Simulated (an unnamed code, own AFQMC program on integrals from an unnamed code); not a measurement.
# The tellurium atom (quintet): quantum Monte Carlo beside coupled cluster, def2-SVP

Aim: compute the tellurium atom (quintet) with auxiliary-field quantum Monte Carlo on the same integrals as coupled cluster, and set the energies side by side.

The runs use the unnamed code, Gaussian basis, and an in-house AFQMC program on its integrals; all values are calculated; def2-SVP, frozen cores.

The runs, in order: Full CI; PBE (unrestricted); r2SCAN (unrestricted); PBE0 (unrestricted); B3LYP (unrestricted); wB97M-V (unrestricted); B2PLYP (unrestricted); CCSD(T) on ROHF; Full CI; Full CI (septet); CCSDT(Q) on ROHF; CCSDTQ on ROHF; Phaseless AFQMC, CISD trial on ROHF; Phaseless AFQMC, single-determinant trial on ROHF; Free-projection AFQMC, CISD trial on ROHF; Free-projection AFQMC, CISD trial on ROHF; Free-projection AFQMC, first-order trial on ROHF; CCSD(T) on UHF; Full CI; CCSDT(Q) on UHF; CCSDTQ on UHF; Phaseless AFQMC, CISD trial on UHF; Phaseless AFQMC, single-determinant trial on UHF; Free-projection AFQMC, CISD trial on UHF; Free-projection AFQMC, CISD trial on UHF; Free-projection AFQMC, first-order trial on UHF; Phaseless AFQMC, single-determinant trial on UHF.

3 further runs of the same task are left out: 3 that didn't finish.

## (1) The atom

A free atom, in its lowest state of this spin that the program finds. No spin-orbit coupling is included. Elements past krypton take def2 core potentials.

1 atom, charge 0, spin multiplicity 5.

## (2) Full CI

The input, in.yaml:

```yaml
crystal:
  periodic: [false, false, false]
  atoms:
    - {symbol: Te, position_ang: [0.000000, 0.000000, 0.000000]}
basis:
  gaussian: {orbitals: def2-SVP}
magnetization: {spin_polarized: false, initial_magnetization: 4}
correlation: {method: fci, electrons: outside_noble_gas}
```

The run is started by

```
dft run in.yaml --threads 1 --pin off --events-out ev --progress --plain --max-ram 1382MiB
```

Standard output (excerpt; [...] marks lines left out):

```text
Functional definition: HF
  name "HF"
  cite "Fock, Z. Phys. 61, 126 (1930) doi:10.1007/BF01340294"
  parent pbe
[...]
212 factors; integrals over basis functions are off by at most 2.5e-8 eV
[...]
a density is far from that of the atoms, so the factors are made again for it
213 factors; integrals over basis functions are off by at most 2.5e-8 eV
[...]
mean field -7255.75483099 eV, -266.6440719115 hartree, gradient 1.8e-6 eV, S^2 6.000000; 1 other end points of the search recorded, 0 dependent functions left out
9 core orbitals not correlated: weight in the atoms' cores, before any rotation towards them, 1.000 or more for the frozen orbitals, at most 0.000 for the correlated occupied ones
reference -7255.75483099 eV, -266.6440719115 hartree; 5, 1 occupied and 12, 16 virtual orbitals, 213 factors
state -7257.93979599 eV, -266.7243678942 hartree
Total energy: -7257.93979599 eV, -266.7243678942 hartree
```

Wall time 1.3 s (1 thread of Arm Neoverse V1, shared host).

From the report: 13,377 determinants, symmetry Au.

## (3) PBE (unrestricted)

The input, in.yaml:

```yaml
crystal:
  periodic: [false, false, false]
  atoms:
    - {symbol: Te, position_ang: [0.000000, 0.000000, 0.000000]}
basis:
  gaussian: {orbitals: def2-SVP}
magnetization: {spin_polarized: true, initial_magnetization: 4}
hamiltonian: {xc: {name: PBE}}
output: {orbitals: {seedname: orbitals}}
```

Same command.

Standard output (excerpt; [...] marks lines left out):

```text
Functional definition: PBE
  name "PBE"
  cite "Perdew, Burke & Ernzerhof, Phys. Rev. Lett. 77, 3865 (1996) doi:10.1103/PhysRevLett.77.3865"
  parent pbe
[...]
144 factors; integrals over basis functions are off by at most 2.4e-4 eV
[...]
a density is far from that of the atoms, so the factors are made again for it
146 factors; integrals over basis functions are off by at most 2.4e-4 eV
mean field -7282.55459147 eV, -267.6289449438 hartree, gradient 8.1e-7 eV, S^2 6.000435; 0 other end points of the search recorded, 0 dependent functions left out
reference -7282.55461396 eV, -267.6289457703 hartree; 14, 10 occupied and 12, 16 virtual orbitals, 146 factors
Total energy: -7282.55461396 eV, -267.6289457703 hartree
```

Wall time 0.57 s (1 thread of Arm Neoverse V1, shared host).

From the report: ⟨S²⟩ of the determinant 6.000 (pure quintet: 6.00).

## (4) r2SCAN (unrestricted)

in.yaml, as its differences from that of step 3:

```diff
@@ -7,3 +7,2 @@
 magnetization: {spin_polarized: true, initial_magnetization: 4}
-hamiltonian: {xc: {name: PBE}}
-output: {orbitals: {seedname: orbitals}}
+hamiltonian: {xc: {name: r2SCAN}}
```

Launched as before.

Standard output (excerpt; [...] marks lines left out):

```text
Functional definition: r2SCAN
  name "r2SCAN"
  cite "Furness, Kaplan, Ning, Perdew & Sun, J. Phys. Chem. Lett. 11, 8208 (2020) doi:10.1021/acs.jpclett.0c02405"
  cite "Furness, Kaplan, Ning, Perdew & Sun, J. Phys. Chem. Lett. 11, 9248 (2020) doi:10.1021/acs.jpclett.0c03077"
  parent r2scan
[...]
144 factors; integrals over basis functions are off by at most 2.4e-4 eV
[...]
a density is far from that of the atoms, so the factors are made again for it
146 factors; integrals over basis functions are off by at most 2.4e-4 eV
mean field -7285.23647549 eV, -267.7275023638 hartree, gradient 1.5e-5 eV, S^2 6.000817; 0 other end points of the search recorded, 0 dependent functions left out
reference -7285.23648221 eV, -267.7275026107 hartree; 14, 10 occupied and 12, 16 virtual orbitals, 146 factors
Total energy: -7285.23648221 eV, -267.7275026107 hartree
```

Run time: 1.6 s. Hardware: 1 thread of Arm Neoverse V1, shared host.

From the report: ⟨S²⟩ of the determinant 6.001 (pure quintet: 6.00).

## (5) PBE0 (unrestricted)

in.yaml, as its differences from that of step 4:

```diff
@@ -7,2 +7,3 @@
 magnetization: {spin_polarized: true, initial_magnetization: 4}
-hamiltonian: {xc: {name: r2SCAN}}
+hamiltonian: {xc: {name: PBE0}}
+output: {orbitals: {seedname: orbitals}}
```

Launched as before.

Standard output (excerpt; [...] marks lines left out):

```text
Functional definition: PBE0
  name "PBE0"
  cite "Adamo & Barone, J. Chem. Phys. 110, 6158 (1999) doi:10.1063/1.478522"
  cite "Perdew, Burke & Ernzerhof, Phys. Rev. Lett. 77, 3865 (1996) doi:10.1103/PhysRevLett.77.3865"
  parent pbe
[...]
144 factors; integrals over basis functions are off by at most 2.4e-4 eV
[...]
a density is far from that of the atoms, so the factors are made again for it
146 factors; integrals over basis functions are off by at most 2.4e-4 eV
[...]
mean field -7282.91850813 eV, -267.6423186342 hartree, gradient 3.2e-6 eV, S^2 6.000562; 0 other end points of the search recorded, 0 dependent functions left out
reference -7282.91852498 eV, -267.6423192535 hartree; 14, 10 occupied and 12, 16 virtual orbitals, 146 factors
Total energy: -7282.91852498 eV, -267.6423192535 hartree
```

Run time: 0.99 s. Hardware: 1 thread of Arm Neoverse V1, shared host.

From the report: ⟨S²⟩ of the determinant 6.001 (pure quintet: 6.00).

## (6) B3LYP (unrestricted)

in.yaml, as its differences from that of step 5:

```diff
@@ -7,3 +7,2 @@
 magnetization: {spin_polarized: true, initial_magnetization: 4}
-hamiltonian: {xc: {name: PBE0}}
-output: {orbitals: {seedname: orbitals}}
+hamiltonian: {xc: {name: B3LYP}}
```

The command is unchanged.

Standard output (excerpt; [...] marks lines left out):

```text
Functional definition: B3LYP
  name "B3LYP"
  cite "Stephens, Devlin, Chabalowski & Frisch, J. Phys. Chem. 98, 11623 (1994) doi:10.1021/j100096a001"
  cite "Becke, Phys. Rev. A 38, 3098 (1988) doi:10.1103/PhysRevA.38.3098"
  cite "Lee, Yang & Parr, Phys. Rev. B 37, 785 (1988) doi:10.1103/PhysRevB.37.785"
  cite "Vosko, Wilk & Nusair, Can. J. Phys. 58, 1200 (1980) doi:10.1139/p80-159"
[...]
144 factors; integrals over basis functions are off by at most 2.4e-4 eV
[...]
a density is far from that of the atoms, so the factors are made again for it
146 factors; integrals over basis functions are off by at most 2.4e-4 eV
[...]
mean field -7284.89465269 eV, -267.7149406075 hartree, gradient 6.0e-6 eV, S^2 6.000352; 0 other end points of the search recorded, 0 dependent functions left out
reference -7284.89480090 eV, -267.7149460539 hartree; 14, 10 occupied and 12, 16 virtual orbitals, 146 factors
Total energy: -7284.89480090 eV, -267.7149460539 hartree
```

It took 0.99 s on 1 thread of Arm Neoverse V1, shared host.

From the report: ⟨S²⟩ of the determinant 6.000 (pure quintet: 6.00).

## (7) wB97M-V (unrestricted)

in.yaml, as its differences from that of step 6:

```diff
@@ -7,2 +7,3 @@
 magnetization: {spin_polarized: true, initial_magnetization: 4}
-hamiltonian: {xc: {name: B3LYP}}
+hamiltonian: {xc: {name: wB97M-V}}
+output: {orbitals: {seedname: orbitals}}
```

Launched as before.

Standard output (excerpt; [...] marks lines left out):

```text
Functional definition: wB97M-V
  name "wB97M-V"
  cite "Mardirossian & Head-Gordon, J. Chem. Phys. 144, 214110 (2016) doi:10.1063/1.4952647"
  cite "Becke, J. Chem. Phys. 107, 8554 (1997) doi:10.1063/1.475007"
  cite "Vydrov & Van Voorhis, J. Chem. Phys. 133, 244103 (2010) doi:10.1063/1.3521275"
  # Of w^i u^j: cxij and so on, Table III.
[...]
  gx(w, u) = 1 - cx + cx01*u + cx10*w
[...]
146 factors; integrals over basis functions are off by at most 2.4e-4 eV
55 factors; integrals over basis functions are off by at most 4.4e-5 eV
[...]
mean field -7281.82143924 eV, -267.6020020961 hartree, gradient 9.1e-6 eV, S^2 6.000634; 0 other end points of the search recorded, 0 dependent functions left out
reference -7281.82145861 eV, -267.6020028082 hartree; 14, 10 occupied and 12, 16 virtual orbitals, 146 factors
Total energy: -7281.82145861 eV, -267.6020028082 hartree
```

Run time: 5 s. Hardware: 1 thread of Arm Neoverse V1, shared host.

From the report: ⟨S²⟩ of the determinant 6.001 (pure quintet: 6.00).

## (8) B2PLYP (unrestricted)

in.yaml, as its differences from that of step 7:

```diff
@@ -7,3 +7,3 @@
 magnetization: {spin_polarized: true, initial_magnetization: 4}
-hamiltonian: {xc: {name: wB97M-V}}
-output: {orbitals: {seedname: orbitals}}
+hamiltonian: {xc: {name: B2PLYP}}
+correlation: {electrons: outside_noble_gas}
```

Launched as before.

Standard output:

```text
Functional definition: B2PLYP
  name "B2PLYP"
  cite "Grimme, J. Chem. Phys. 124, 034108 (2006) doi:10.1063/1.2148954"
  cite "Becke, Phys. Rev. A 38, 3098 (1988) doi:10.1103/PhysRevA.38.3098"
  cite "Lee, Yang & Parr, Phys. Rev. B 37, 785 (1988) doi:10.1103/PhysRevB.37.785"
  parameter a = 0.53
  parameter c = 0.27
  exchange = (1 - a)*b88_x + a*exact_x
  correlation = (1 - c)*lyp_c + c*(mp2_os + mp2_ss)
144 factors; integrals over basis functions are off by at most 2.4e-4 eV
mean field evaluation 1: about -7274.0528 eV, gradient 2.0e0 eV
mean field evaluation 2: about -7274.0909 eV, gradient 2.0e0 eV
mean field evaluation 4: about -7274.1293 eV, gradient 8.4e-2 eV
mean field evaluation 8: about -7274.1293 eV, gradient 1.6e-3 eV
a density is far from that of the atoms, so the factors are made again for it
146 factors; integrals over basis functions are off by at most 2.4e-4 eV
mean field evaluation 16: about -7274.1291 eV, gradient 1.9e-3 eV
mean field evaluation 32: about -7274.1291 eV, gradient 4.8e-6 eV
mean field -7274.12913155 eV, -267.3193150025 hartree, gradient 4.8e-6 eV, S^2 6.000614; 1 other end points of the search recorded, 0 dependent functions left out
9 core orbitals not correlated: weight in the atoms' cores, before any rotation towards them, 1.000 or more for the frozen orbitals, at most 0.000 for the correlated occupied ones
reference -7274.12922621 eV, -267.3193184815 hartree; 5, 1 occupied and 12, 16 virtual orbitals, 146 factors
second order -2.20394705 eV of doubles, -0.00000000 eV of singles
Total energy: -7274.72429192 eV, -267.3411867427 hartree
```

Run time: 1.2 s. Hardware: 1 thread of Arm Neoverse V1, shared host.

From the report: ⟨S²⟩ of the determinant 6.001 (pure quintet: 6.00).

## (9) CCSD(T) on ROHF

The input, in.yaml:

```yaml
crystal:
  periodic: [false, false, false]
  atoms:
    - {symbol: Te, position_ang: [0.000000, 0.000000, 0.000000]}
basis:
  gaussian: {orbitals: def2-SVP}
magnetization: {spin_polarized: false, initial_magnetization: 4}
correlation: {method: ccsd_t, electrons: outside_noble_gas, hamiltonian_folder: ham}
```

The command is unchanged.

Standard output (excerpt; [...] marks lines left out):

```text
Functional definition: HF
  name "HF"
  cite "Fock, Z. Phys. 61, 126 (1930) doi:10.1007/BF01340294"
  parent pbe
[...]
144 factors; integrals over basis functions are off by at most 2.4e-4 eV
[...]
a density is far from that of the atoms, so the factors are made again for it
146 factors; integrals over basis functions are off by at most 2.4e-4 eV
[...]
reference -7255.75479174 eV, -266.6440704692 hartree; 5, 1 occupied and 12, 16 virtual orbitals, 146 factors
second order -1.77580475 eV of doubles, -0.00001425 eV of singles
cycle   1  -2.14262057 eV  change   -3.2e-5 eV  update   7.0e-6
cycle   2  -2.14262775 eV  change   -7.2e-6 eV  update   2.3e-6
perturbative correction -0.02988503 eV, -0.0010982548 hartree
Total energy: -7257.92730452 eV, -266.7239088413 hartree
```

Run time: 0.48 s. Hardware: 1 thread of Arm Neoverse V1, shared host.

From the report: correlation -2.1725 eV; T1 0.002; largest double amplitude 0.07.

This run also writes the integrals to the folder ham.

## (10) Full CI

The input, in.yaml:

```yaml
hamiltonian:
  integrals:
    folder: ../ham
correlation: {method: fci}
```

Same command.

Standard output:

```text
Functional definition: HF
  name "HF"
  cite "Fock, Z. Phys. 61, 126 (1930) doi:10.1007/BF01340294"
  parent pbe
  exchange = exact_x
  correlation = 0
reference -7255.75479174 eV, -266.6440704692 hartree; 5, 1 occupied and 12, 16 virtual orbitals, 146 factors
state -7257.93998208 eV, -266.7243747330 hartree
Total energy: -7257.93998208 eV, -266.7243747330 hartree
```

Run time: 2.3 s. Hardware: 1 thread of Arm Neoverse V1, shared host.

From the report: 13,377 determinants.

## (11) Full CI (septet)

The input, in.yaml:

```yaml
crystal:
  periodic: [false, false, false]
  atoms:
    - {symbol: Te, position_ang: [0.000000, 0.000000, 0.000000]}
basis:
  gaussian: {orbitals: def2-SVP}
magnetization: {spin_polarized: false, initial_magnetization: 6}
correlation: {method: fci, electrons: outside_noble_gas}
```

The command is unchanged.

Standard output (excerpt; [...] marks lines left out):

```text
Functional definition: HF
  name "HF"
  cite "Fock, Z. Phys. 61, 126 (1930) doi:10.1007/BF01340294"
  parent pbe
[...]
212 factors; integrals over basis functions are off by at most 2.5e-8 eV
[...]
a density is far from that of the atoms, so the factors are made again for it
223 factors; integrals over basis functions are off by at most 1.5e-8 eV
[...]
determinant -7237.24327286 eV, -265.9637846978 hartree, with singles and doubles -7237.84739255 eV, -265.9859856869 hartree
9 core orbitals not correlated: weight in the atoms' cores, before any rotation towards them, 1.000 or more for the frozen orbitals, at most 0.000 for the correlated occupied ones
reference -7237.24335380 eV, -265.9637876723 hartree; 6, 0 occupied and 11, 17 virtual orbitals, 223 factors
state -7237.84986737 eV, -265.9860766349 hartree
Total energy: -7237.84986737 eV, -265.9860766349 hartree
```

It took 3.2 s on 1 thread of Arm Neoverse V1, shared host.

From the report: 1,565 determinants, symmetry B3u.

## (12) CCSDT(Q) on ROHF

The input, in.yaml:

```yaml
crystal:
  periodic: [false, false, false]
  atoms:
    - {symbol: Te, position_ang: [0.000000, 0.000000, 0.000000]}
basis:
  gaussian: {orbitals: def2-SVP}
magnetization: {spin_polarized: false, initial_magnetization: 4}
correlation: {method: ccsdt_q, electrons: outside_noble_gas}
```

Same command.

Standard output (excerpt; [...] marks lines left out):

```text
Functional definition: HF
  name "HF"
  cite "Fock, Z. Phys. 61, 126 (1930) doi:10.1007/BF01340294"
  parent pbe
[...]
212 factors; integrals over basis functions are off by at most 2.5e-8 eV
[...]
a density is far from that of the atoms, so the factors are made again for it
213 factors; integrals over basis functions are off by at most 2.5e-8 eV
[...]
reference -7255.75483099 eV, -266.6440719115 hartree; 5, 1 occupied and 12, 16 virtual orbitals, 213 factors
second order -1.77578987 eV of doubles, -0.00001426 eV of singles
cycle   1  -2.07737933 eV  change   -3.0e-1 eV  update   4.3e-2
[...]
cycle   8  -2.17891607 eV  change    3.1e-7 eV  update   3.6e-7
perturbative correction -0.00491469 eV, -0.0001806117 hartree
Total energy: -7257.93866175 eV, -266.7243262120 hartree
```

Run time: 1.6 s. Hardware: 1 thread of Arm Neoverse V1, shared host.

From the report: correlation -2.1838 eV; T1 0.002; largest double amplitude 0.07.

## (13) CCSDTQ on ROHF

in.yaml, as its differences from that of step 12:

```diff
@@ -7,2 +7,2 @@
 magnetization: {spin_polarized: false, initial_magnetization: 4}
-correlation: {method: ccsdt_q, electrons: outside_noble_gas}
+correlation: {method: ccsdtq, electrons: outside_noble_gas}
```

The command is unchanged.

Standard output (excerpt; [...] marks lines left out):

```text
Functional definition: HF
  name "HF"
  cite "Fock, Z. Phys. 61, 126 (1930) doi:10.1007/BF01340294"
  parent pbe
[...]
212 factors; integrals over basis functions are off by at most 2.5e-8 eV
[...]
a density is far from that of the atoms, so the factors are made again for it
213 factors; integrals over basis functions are off by at most 2.5e-8 eV
[...]
9 core orbitals not correlated: weight in the atoms' cores, before any rotation towards them, 1.000 or more for the frozen orbitals, at most 0.000 for the correlated occupied ones
reference -7255.75483099 eV, -266.6440719115 hartree; 5, 1 occupied and 12, 16 virtual orbitals, 213 factors
second order -1.77578987 eV of doubles, -0.00001426 eV of singles
cycle   1  -2.07737933 eV  change   -3.0e-1 eV  update   4.3e-2
[...]
cycle   9  -2.18506451 eV  change    2.7e-7 eV  update   7.0e-8
Total energy: -7257.93989550 eV, -266.7243715513 hartree
```

Wall time 6 s (1 thread of Arm Neoverse V1, shared host).

From the report: correlation -2.1851 eV; T1 0.002; largest double amplitude 0.07.

## (14) Phaseless AFQMC, CISD trial on ROHF

It reads the integrals that the CCSD(T) run on this determinant wrote.

The run is started by

```
afqmc ham --method phaseless --trial cisd --walkers 200 --populations 1 --least-time 40 --time-step 0.005 --steps-per-block 50 --equilibration-blocks 28 --max-blocks 300 --target-error 0.00029 --factor-cut 1e-05 --start spin_pure --seed 5813 --release-times 0.24,0.51,0.99,1.62,2.4 --release-step 0.03 --release-every 4 --taylor-order 6
```

Standard output:

```text
orbitals 17  electrons 5 1  factors 99 of 146
reference energy -266.64407047 Eh
CCSD correlation -0.07874035 Eh in 8 cycles, weight of the determinant in the CISD state 0.9381
energy of the start -266.722811 Eh
 block  time / (1/Eh)  mean weight  energy / Eh
     1     0.250  1.0000  -266.722571
     2     0.500  1.0000  -266.722620
     3     0.750  0.9995  -266.722904
     4     1.000  1.0000  -266.723007
     5     1.250  0.9999  -266.723253
     6     1.500  0.9998  -266.723264
     7     1.750  1.0000  -266.723393
     8     2.000  1.0004  -266.723632
     9     2.250  1.0004  -266.723508
    10     2.500  1.0004  -266.723556
    13     3.250  0.9995  -266.724225
    17     4.250  1.0000  -266.723752
    21     5.250  0.9999  -266.724991
    25     6.250  1.0002  -266.723802
    29     7.250  0.9998  -266.723937
    33     8.250  0.9998  -266.725042
    37     9.250  0.9999  -266.725806
    41    10.250  0.9999  -266.724818
    45    11.250  0.9999  -266.724620
    49    12.250  1.0001  -266.724128
    53    13.250  1.0002  -266.724540
    57    14.250  0.9997  -266.723952
    61    15.250  0.9999  -266.723835
    65    16.250  0.9998  -266.723958
    69    17.250  0.9999  -266.723900
    73    18.250  1.0000  -266.724324
    77    19.250  0.9997  -266.724469
    81    20.250  1.0003  -266.724678
    85    21.250  0.9998  -266.724721
    89    22.250  1.0004  -266.725487
    93    23.250  0.9997  -266.724144
    97    24.250  1.0000  -266.724425
   101    25.250  0.9997  -266.724079
   105    26.250  0.9998  -266.724079
   109    27.250  1.0008  -266.724222
   113    28.250  0.9998  -266.723735
   117    29.250  0.9998  -266.724095
   121    30.250  1.0000  -266.724804
   125    31.250  0.9999  -266.724674
   129    32.250  0.9999  -266.723747
   133    33.250  1.0005  -266.724163
   137    34.250  0.9999  -266.724710
   141    35.250  0.9995  -266.724099
   145    36.250  0.9999  -266.724931
   149    37.250  0.9995  -266.724076
   153    38.250  0.9999  -266.724215
   157    39.250  1.0003  -266.724114
   161    40.250  1.0002  -266.724428
   165    41.250  0.9995  -266.723863
   169    42.250  1.0000  -266.723574
   173    43.250  0.9999  -266.723843
   177    44.250  0.9999  -266.724197
   181    45.250  0.9999  -266.723956
   185    46.250  1.0000  -266.724711
blocks merged  error / Eh  count
     1  0.000044  160
     2  0.000054  80
     4  0.000069  40
     8  0.000084  20
    16  0.000102  10
released: time / (1/Eh)  energy / Eh  error  mean overlap
  0.24  -266.724322  0.000074  1.0025
  0.51  -266.724396  0.000057  1.0006
  0.99  -266.724417  0.000050  0.9956
  1.62  -266.724363  0.000047  0.9983
  2.40  -266.724308  0.000052  1.0056
energy -266.724349 +/- 0.000084 Eh
```

Energy -7257.9393 ± 0.0023 eV. Caveats: constraint bias not in the error. The error still grows with block length (0.0019 to 0.0028 eV), so the bar may be too small.

(Part 1 of 3 ends here.)
